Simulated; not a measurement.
# AlN: a line through a two-coordinate scan

How does the energy of AlN (Fm-3m, No. 225; 4 atoms in the cell) vary with amplitude of mode 10 (548 cm⁻¹), at amplitude of mode 12 (699 cm⁻¹) = −0.077 Å?

Computed with an electronic-structure code (DFT PBE, scalar-relativistic, plane waves, PAW, unless a step's input says otherwise).

7 further runs of the same task are left out: 7 set aside as unsound or not needed.

## 1. The structure to begin with

The structure is cubic, space group Fm-3m (No. 225). The conventional cell has a = 4.071 Å, b = 4.071 Å, c = 4.071 Å, α = 90.00°, β = 90.00°, γ = 90.00°. Al (site symmetry m-3m) has 6 N at 2.04 Å as nearest neighbours. Around N (site symmetry m-3m) lie 6 Al at 2.04 Å.

As a file:

```cif
data_structure
_symmetry_space_group_name_H-M 'P 1'
_symmetry_Int_Tables_number 1
_cell_length_a 2.8784
_cell_length_b 2.8784
_cell_length_c 2.8784
_cell_angle_alpha 60.000
_cell_angle_beta 60.000
_cell_angle_gamma 60.000
_cell_volume 16.86
loop_
_atom_site_label
_atom_site_type_symbol
_atom_site_fract_x
_atom_site_fract_y
_atom_site_fract_z
_atom_site_occupancy
Al1 Al 0.50000 0.50000 0.50000 1
N1 N 0.00000 0.00000 0.00000 1
```

It goes back to an entry of the Materials Project, which need not be the stable form.

It is the result of an earlier relaxation at this level (volume 8.43 Å³/atom; gap on the mesh: 4.43 eV).

## 2. The scan

The energy is mapped over two normal modes frozen in (zone-centre modes of the cell shown, which folds in the wave vector (0, 1/2, 1/2) of the primitive cell).

- amplitude of mode 10 (548 cm⁻¹), largest displacement: 11 values from −0.095 to 0.095 Å
- amplitude of mode 12 (699 cm⁻¹), largest displacement: 11 values from −0.077 to 0.077 Å

Nothing else is relaxed (the cell and all other modes fixed). Energies count from the relaxed high-symmetry cell. Points are written as (first, second).

The modes come from a phonon run on the reference cell, made beforehand.

Displacement patterns for an amplitude of 1 (Å):

```tsv
atom	x1	y1	z1	x2	y2	z2
Al1	0.000	0.188	0.000	-0.002	0.000	0.000
Al2	0.000	-0.188	0.000	0.002	0.000	0.000
N3	0.000	1.000	0.000	1.000	0.000	0.000
N4	0.000	-1.000	0.000	-1.000	0.000	0.000
```

## 3. Grid point (−0.076 Å, −0.077 Å)

input.yaml reads:

```yaml
crystal:
  lattice:
    - [0.0, -2.0353166207, -2.0353166207]
    - [0.0, 2.0353166207, -2.0353166207]
    - [4.0706332413, 0.0, 0.0]
  atoms:
    - { symbol: Al, position: [0.5035163102, 0.4964836898, 3.46378e-05] }
    - { symbol: Al, position: [-0.0035163102, 0.0035163102, 0.4999653622] }
    - { symbol: "N", position: [0.5186703138, 0.4813296862, 0.4810840242] }
    - { symbol: "N", position: [-0.0186703138, 1.0186703138, 0.0189159758] }
basis:
  ecutwfc: 520.0
kpoints:
  mp_grid: { grid: [8, 8, 6] }
hamiltonian:
  xc: pbe
  pseudopotentials: { kind: paw }
scf:
  occupations: { method: gaussian, width: 0.05 }
output:
  forces: true
  stress: true
  eigenvalues: true
```

The run is started by

```sh
$ dft run input.yaml --threads 1 --pin off --max-ram 2048MiB --backend cpu --events-out ev --progress --plain --runs-dir out
```

Output, cut to the lines that bear on the results:

```text
Warning: RAYON_NUM_THREADS=1 ignored (pool sized by the plan → 1); use --threads N
[...]
Pseudopotentials: kind: paw
Pseudopotential: Al, paw, valence charge 3, recommended cutoff 420 eV (normal), Al.paw
Pseudopotential: N, paw, valence charge 5, recommended cutoff 420 eV (normal), N.paw
Functional definition: PBE
[...]
Crystal: 4 atoms, lattice volume = 33.725 Å³
Basis set: ecut = 520 eV, 919 PW (Γ), exchange–correlation on 48×48×64 points (8 copies of the dense FFT grid, shifted against one another)
Bands: 12, of which v1, the nominal top of the filled ones, is band 8 counted from 1 (7 counted from 0)
Symmetry: 4 space group operations
Space group: C2/m (ITA 12), of the structure as read, at distance tolerance 3.2e-5 Å
k-points: 114 of 384
[...]
SCF iter   1: F=—  HF=-1847.593798 eV  |F-HF|=—  |Δ(HF+E_count)|=         —  Δρ=1.78e-3  dr2=3.92e-4  ethr=1.77e-3  ⟨swp⟩=6.0  Hψ=9012  notcnv=0
[...]
SCF iter   6: F=-1847.594188 eV  HF=-1847.594188 eV  |F-HF|=3.53e-10  |Δ(HF+E_count)|=   2.16e-8  Δρ=2.00e-6  dr2=4.77e-10  ethr=1.69e-10  ⟨swp⟩=1.7  Hψ=5104  notcnv=0
[...]
SCF converged after 6 iterations
Free energy (F): -1847.594188 eV
[...]
E sigma→0 (E₀):  -1847.594188 eV
Fermi energy:    13.147095 eV
[...]
--- Forces (eV/Å), atoms counted from 1 ---
  atom   1  Al    -0.04097505     0.46744928     0.00000000
  atom   2  Al     0.04097505    -0.46744928     0.00000000
  atom   3  N      1.96536739     1.22130160     0.00000000
  atom   4  N     -1.96536739    -1.22130160     0.00000000
[...]
--- Stress (GPa, compression-positive) ---
        3.426950       0.987657       0.000000
        0.987652       5.088076       0.000000
        0.000000       0.000000       0.287631
  P = ⅓ Tr σ = 2.9342 GPa (29.342 kbar)
--- Band table (eV; the first three rows and the last of 114) ---
  k-point 0: bands = ["-6.4422", "-2.2604", "3.6936", "8.1585", "8.2072", "10.7507", "10.8906", "11.0172", "15.5772", "16.1398", "16.3967", "22.5349"]
[...]
```

Wall time 6.1 s (1 thread of Arm Neoverse N1, shared host); peak memory 0.33 GiB.

On the map this point reads 248 meV.

## 4. Grid point (−0.057 Å, −0.077 Å)

input.yaml reads:

```yaml
crystal:
  lattice:
    - [0.0, -2.0353166207, -2.0353166207]
    - [0.0, 2.0353166207, -2.0353166207]
    - [4.0706332413, 0.0, 0.0]
  atoms:
    - { symbol: Al, position: [0.5026372327, 0.4973627673, 3.46378e-05] }
    - { symbol: Al, position: [-0.0026372327, 0.0026372327, 0.4999653622] }
    - { symbol: "N", position: [0.5140027354, 0.4859972646, 0.4810840242] }
    - { symbol: "N", position: [-0.0140027354, 1.0140027354, 0.0189159758] }
basis:
  ecutwfc: 520.0
kpoints:
  mp_grid: { grid: [8, 8, 6] }
hamiltonian:
  xc: pbe
  pseudopotentials: { kind: paw }
scf:
  occupations: { method: gaussian, width: 0.05 }
output:
  forces: true
  stress: true
  eigenvalues: true
```

The run is started by

```sh
$ dft run input.yaml --threads 1 --pin off --max-ram 2048MiB --backend cpu --events-out ev --progress --plain --runs-dir out
```

Output, cut to the lines that bear on the results:

```text
Warning: RAYON_NUM_THREADS=1 ignored (pool sized by the plan → 1); use --threads N
[...]
[... 4 set-up lines as earlier in the session ...]
[...]
Crystal: 4 atoms, lattice volume = 33.725 Å³
Basis set: ecut = 520 eV, 919 PW (Γ), exchange–correlation on 48×48×64 points (8 copies of the dense FFT grid, shifted against one another)
Bands: 12, of which v1, the nominal top of the filled ones, is band 8 counted from 1 (7 counted from 0)
[... 2 set-up lines as earlier in the session ...]
k-points: 114 of 384
[...]
SCF iter   1: F=—  HF=-1847.636988 eV  |F-HF|=—  |Δ(HF+E_count)|=         —  Δρ=1.75e-3  dr2=3.68e-4  ethr=1.77e-3  ⟨swp⟩=5.9  Hψ=8955  notcnv=0
[...]
SCF iter   6: F=-1847.637350 eV  HF=-1847.637350 eV  |F-HF|=2.94e-10  |Δ(HF+E_count)|=   2.12e-8  Δρ=1.95e-6  dr2=4.12e-10  ethr=1.41e-10  ⟨swp⟩=1.8  Hψ=5073  notcnv=0
[...]
SCF converged after 6 iterations
Free energy (F): -1847.637350 eV
[...]
E sigma→0 (E₀):  -1847.637350 eV
Fermi energy:    13.158290 eV
[...]
--- Forces (eV/Å), atoms counted from 1 ---
  atom   1  Al    -0.03726270     0.33774687     0.00000000
  atom   2  Al     0.03726270    -0.33774687     0.00000000
  atom   3  N      1.96439738     0.90156448     0.00000000
  atom   4  N     -1.96439738    -0.90156448     0.00000000
[...]
--- Stress (GPa, compression-positive) ---
        3.147831       0.750759       0.000000
        0.750755       3.188063       0.000000
        0.000000       0.000000       0.497643
  P = ⅓ Tr σ = 2.2778 GPa (22.778 kbar)
--- Band table (eV; the first three rows and the last of 114) ---
  k-point 0: bands = ["-6.4366", "-2.2604", "3.6987", "8.1695", "8.1971", "10.7741", "10.9313", "11.0028", "15.5570", "16.1675", "16.3391", "22.6720"]
[...]
```

Wall time 5.9 s (1 thread of Arm Neoverse N1, shared host); peak memory 0.33 GiB.

Energy on the map's scale: 205 meV.

## 5. Grid point (−0.038 Å, −0.077 Å)

input.yaml reads:

```yaml
crystal:
  lattice:
    - [0.0, -2.0353166207, -2.0353166207]
    - [0.0, 2.0353166207, -2.0353166207]
    - [4.0706332413, 0.0, 0.0]
  atoms:
    - { symbol: Al, position: [0.5017581551, 0.4982418449, 3.46378e-05] }
    - { symbol: Al, position: [-0.0017581551, 0.0017581551, 0.4999653622] }
    - { symbol: "N", position: [0.5093351569, 0.4906648431, 0.4810840242] }
    - { symbol: "N", position: [-0.0093351569, 1.0093351569, 0.0189159758] }
basis:
  ecutwfc: 520.0
kpoints:
  mp_grid: { grid: [8, 8, 6] }
hamiltonian:
  xc: pbe
  pseudopotentials: { kind: paw }
scf:
  occupations: { method: gaussian, width: 0.05 }
output:
  forces: true
  stress: true
  eigenvalues: true
```

The run is started by

```sh
$ dft run input.yaml --threads 1 --pin off --max-ram 2048MiB --backend cpu --events-out ev --progress --plain --runs-dir out
```

Output, cut to the lines that bear on the results:

```text
Warning: RAYON_NUM_THREADS=1 ignored (pool sized by the plan → 1); use --threads N
[...]
[... 4 set-up lines as earlier in the session ...]
[...]
Crystal: 4 atoms, lattice volume = 33.725 Å³
Basis set: ecut = 520 eV, 919 PW (Γ), exchange–correlation on 48×48×64 points (8 copies of the dense FFT grid, shifted against one another)
Bands: 12, of which v1, the nominal top of the filled ones, is band 8 counted from 1 (7 counted from 0)
[... 2 set-up lines as earlier in the session ...]
k-points: 114 of 384
[...]
SCF iter   1: F=—  HF=-1847.667373 eV  |F-HF|=—  |Δ(HF+E_count)|=         —  Δρ=1.73e-3  dr2=3.52e-4  ethr=1.77e-3  ⟨swp⟩=5.9  Hψ=8950  notcnv=0
[...]
SCF iter   6: F=-1847.667724 eV  HF=-1847.667724 eV  |F-HF|=2.59e-10  |Δ(HF+E_count)|=   2.12e-8  Δρ=1.96e-6  dr2=3.83e-10  ethr=1.21e-10  ⟨swp⟩=1.9  Hψ=4914  notcnv=0
[...]
SCF converged after 6 iterations
Free energy (F): -1847.667724 eV
[...]
E sigma→0 (E₀):  -1847.667724 eV
Fermi energy:    13.166716 eV
[...]
--- Forces (eV/Å), atoms counted from 1 ---
  atom   1  Al    -0.03466065     0.21908292     0.00000000
  atom   2  Al     0.03466065    -0.21908292     0.00000000
  atom   3  N      1.96365304     0.59420236     0.00000000
  atom   4  N     -1.96365304    -0.59420236     0.00000000
[...]
--- Stress (GPa, compression-positive) ---
        2.949464       0.505271       0.000000
        0.505268       1.839686       0.000000
        0.000000       0.000000       0.647066
  P = ⅓ Tr σ = 1.8121 GPa (18.121 kbar)
--- Band table (eV; the first three rows and the last of 114) ---
  k-point 0: bands = ["-6.4326", "-2.2603", "3.7024", "8.1775", "8.1898", "10.7908", "10.9610", "10.9928", "15.5423", "16.1875", "16.2974", "22.7821"]
[...]
```

It took 6 s on 1 thread of Arm Neoverse N1, shared host; peak memory 0.32 GiB.

That is 174 meV from the zero.

## 6. The run at (−0.019 Å, −0.077 Å)

input.yaml reads:

```yaml
crystal:
  lattice:
    - [0.0, -2.0353166207, -2.0353166207]
    - [0.0, 2.0353166207, -2.0353166207]
    - [4.0706332413, 0.0, 0.0]
  atoms:
    - { symbol: Al, position: [0.5008790776, 0.4991209224, 3.46378e-05] }
    - { symbol: Al, position: [-0.0008790776, 0.0008790776, 0.4999653622] }
    - { symbol: "N", position: [0.5046675785, 0.4953324215, 0.4810840242] }
    - { symbol: "N", position: [-0.0046675785, 1.0046675785, 0.0189159758] }
basis:
  ecutwfc: 520.0
kpoints:
  mp_grid: { grid: [8, 8, 6] }
hamiltonian:
  xc: pbe
  pseudopotentials: { kind: paw }
scf:
  occupations: { method: gaussian, width: 0.05 }
output:
  forces: true
  stress: true
  eigenvalues: true
```

The run is started by

```sh
$ dft run input.yaml --threads 1 --pin off --max-ram 2048MiB --backend cpu --events-out ev --progress --plain --runs-dir out
```

Output, cut to the lines that bear on the results:

```text
Warning: RAYON_NUM_THREADS=1 ignored (pool sized by the plan → 1); use --threads N
[...]
[... 4 set-up lines as earlier in the session ...]
[...]
Crystal: 4 atoms, lattice volume = 33.725 Å³
Basis set: ecut = 520 eV, 919 PW (Γ), exchange–correlation on 48×48×64 points (8 copies of the dense FFT grid, shifted against one another)
Bands: 12, of which v1, the nominal top of the filled ones, is band 8 counted from 1 (7 counted from 0)
[... 2 set-up lines as earlier in the session ...]
k-points: 114 of 384
[...]
SCF iter   1: F=—  HF=-1847.685444 eV  |F-HF|=—  |Δ(HF+E_count)|=         —  Δρ=1.72e-3  dr2=3.44e-4  ethr=1.77e-3  ⟨swp⟩=5.9  Hψ=8941  notcnv=0
[...]
SCF iter   6: F=-1847.685767 eV  HF=-1847.685767 eV  |F-HF|=2.28e-10  |Δ(HF+E_count)|=   2.13e-8  Δρ=1.99e-6  dr2=3.77e-10  ethr=1.10e-10  ⟨swp⟩=2.0  Hψ=4975  notcnv=0
[...]
SCF converged after 6 iterations
Free energy (F): -1847.685767 eV
[...]
E sigma→0 (E₀):  -1847.685767 eV
Fermi energy:    13.171983 eV
[...]
--- Forces (eV/Å), atoms counted from 1 ---
  atom   1  Al    -0.03311840     0.10772351     0.00000000
  atom   2  Al     0.03311840    -0.10772351     0.00000000
  atom   3  N      1.96318524     0.29505345     0.00000000
  atom   4  N     -1.96318524    -0.29505345     0.00000000
[...]
--- Stress (GPa, compression-positive) ---
        2.830855       0.254064       0.000000
        0.254063       1.034159       0.000000
        0.000000       0.000000       0.736472
  P = ⅓ Tr σ = 1.5338 GPa (15.338 kbar)
--- Band table (eV; the first three rows and the last of 114) ---
  k-point 0: bands = ["-6.4301", "-2.2603", "3.7046", "8.1824", "8.1854", "10.8006", "10.9790", "10.9869", "15.5334", "16.1996", "16.2722", "22.8547"]
[...]
```

Run time: 6.3 s. Hardware: 1 thread of Arm Neoverse N1, shared host; peak memory 0.32 GiB.

On the map this point reads 156 meV.

## 7. The run at (0.000 Å, −0.077 Å)

input.yaml reads:

```yaml
crystal:
  lattice:
    - [0.0, -2.0353166207, -2.0353166207]
    - [0.0, 2.0353166207, -2.0353166207]
    - [4.0706332413, 0.0, 0.0]
  atoms:
    - { symbol: Al, position: [0.5, 0.5, 3.46378e-05] }
    - { symbol: Al, position: [0.0, 0.0, 0.4999653622] }
    - { symbol: "N", position: [0.5, 0.5, 0.4810840242] }
    - { symbol: "N", position: [0.0, 1.0, 0.0189159758] }
basis:
  ecutwfc: 520.0
kpoints:
  mp_grid: { grid: [8, 8, 6] }
hamiltonian:
  xc: pbe
  pseudopotentials: { kind: paw }
scf:
  occupations: { method: gaussian, width: 0.05 }
output:
  forces: true
  stress: true
  eigenvalues: true
```

The run is started by

```sh
$ dft run input.yaml --threads 1 --pin off --max-ram 2048MiB --backend cpu --events-out ev --progress --plain --runs-dir out
```

Output, cut to the lines that bear on the results:

```text
Warning: RAYON_NUM_THREADS=1 ignored (pool sized by the plan → 1); use --threads N
[...]
[... 4 set-up lines as earlier in the session ...]
[...]
Crystal: 4 atoms, lattice volume = 33.725 Å³
Basis set: ecut = 520 eV, 919 PW (Γ), exchange–correlation on 48×48×64 points (8 copies of the dense FFT grid, shifted against one another)
Bands: 12, of which v1, the nominal top of the filled ones, is band 8 counted from 1 (7 counted from 0)
Symmetry: 16 space group operations
Space group: P4/nmm (ITA 129), of the structure as read, at distance tolerance 3.2e-5 Å
k-points: 60 of 384
[...]
SCF iter   1: F=—  HF=-1847.691454 eV  |F-HF|=—  |Δ(HF+E_count)|=         —  Δρ=1.72e-3  dr2=3.41e-4  ethr=1.77e-3  ⟨swp⟩=6.1  Hψ=4698  notcnv=0
[...]
SCF iter   6: F=-1847.691751 eV  HF=-1847.691751 eV  |F-HF|=1.88e-10  |Δ(HF+E_count)|=   2.12e-8  Δρ=1.98e-6  dr2=3.79e-10  ethr=1.09e-10  ⟨swp⟩=2.1  Hψ=2597  notcnv=0
[...]
SCF converged after 6 iterations
Free energy (F): -1847.691751 eV
[...]
E sigma→0 (E₀):  -1847.691751 eV
Fermi energy:    13.173778 eV
[...]
--- Forces (eV/Å), atoms counted from 1 ---
  atom   1  Al    -0.03260733     0.00000000     0.00000000
  atom   2  Al     0.03260733    -0.00000000     0.00000000
  atom   3  N      1.96302650     0.00000000     0.00000000
  atom   4  N     -1.96302650    -0.00000000     0.00000000
[...]
--- Stress (GPa, compression-positive) ---
        2.791375       0.000000       0.000000
        0.000000       0.766222      -0.000000
        0.000000      -0.000000       0.766222
  P = ⅓ Tr σ = 1.4413 GPa (14.413 kbar)
--- Band table (eV; the first three rows and the last of 60) ---
  k-point 0: bands = ["-6.4293", "-2.2602", "3.7053", "8.1840", "8.1840", "10.8039", "10.9850", "10.9850", "15.5304", "16.2036", "16.2637", "22.8802"]
[...]
```

It took 3.5 s on 1 thread of Arm Neoverse N1, shared host; peak memory 0.3 GiB.

Energy on the map's scale: 150 meV.

## 8. Results

```
amplitude of mode 10 (548 cm⁻¹), largest displacement (Å)  step  energy (meV)  slope (meV per Å)  pressure (GPa)  band gap on the k-mesh (eV)  largest force on an atom (eV/Å)
                                                   −0.095     –           304              −3346            3.79                        4.194                             2.51
                                                   −0.076     3           248              −2619            2.93                        4.260                             2.31
                                                   −0.057     4           205              −1930            2.28                        4.311                             2.16
                                                   −0.038     5           174              −1271            1.81                        4.348                             2.05
                                                   −0.019     6           156               −631            1.53                        4.370                             1.99
                                                    0.000     7           150                  0            1.44                        4.378                             1.96
                                                    0.019     –           156                631            1.53                        4.370                             1.99
                                                    0.038     –           174               1271            1.81                        4.348                             2.05
                                                    0.057     –           205               1930            2.28                        4.311                             2.16
                                                    0.076     –           248               2619            2.93                        4.260                             2.31
                                                    0.095     –           304               3346            3.79                        4.194                             2.51
```

Energies count from the relaxed high-symmetry cell. Rows without a step come from runs not printed here or follow by symmetry. Slopes come from the forces (and the stress, where the cell changes), not from differences of energies.

**Reading.** The lowest point of the line is at 0.000 Å, 150 meV from the zero. Energies and slopes round the minimum, fitted together, put the minimum at 0.0000 Å, with a curvature of about 33000 meV per Å². The highest point computed, at −0.095 Å, lies 154 meV above the lowest. This is one cut through a surface in two coordinates; the map's lowest point lies off it.

The gaps are Kohn-Sham values of a semilocal functional, not quasiparticle or optical gaps. Such gaps usually fall short of the measured ones.
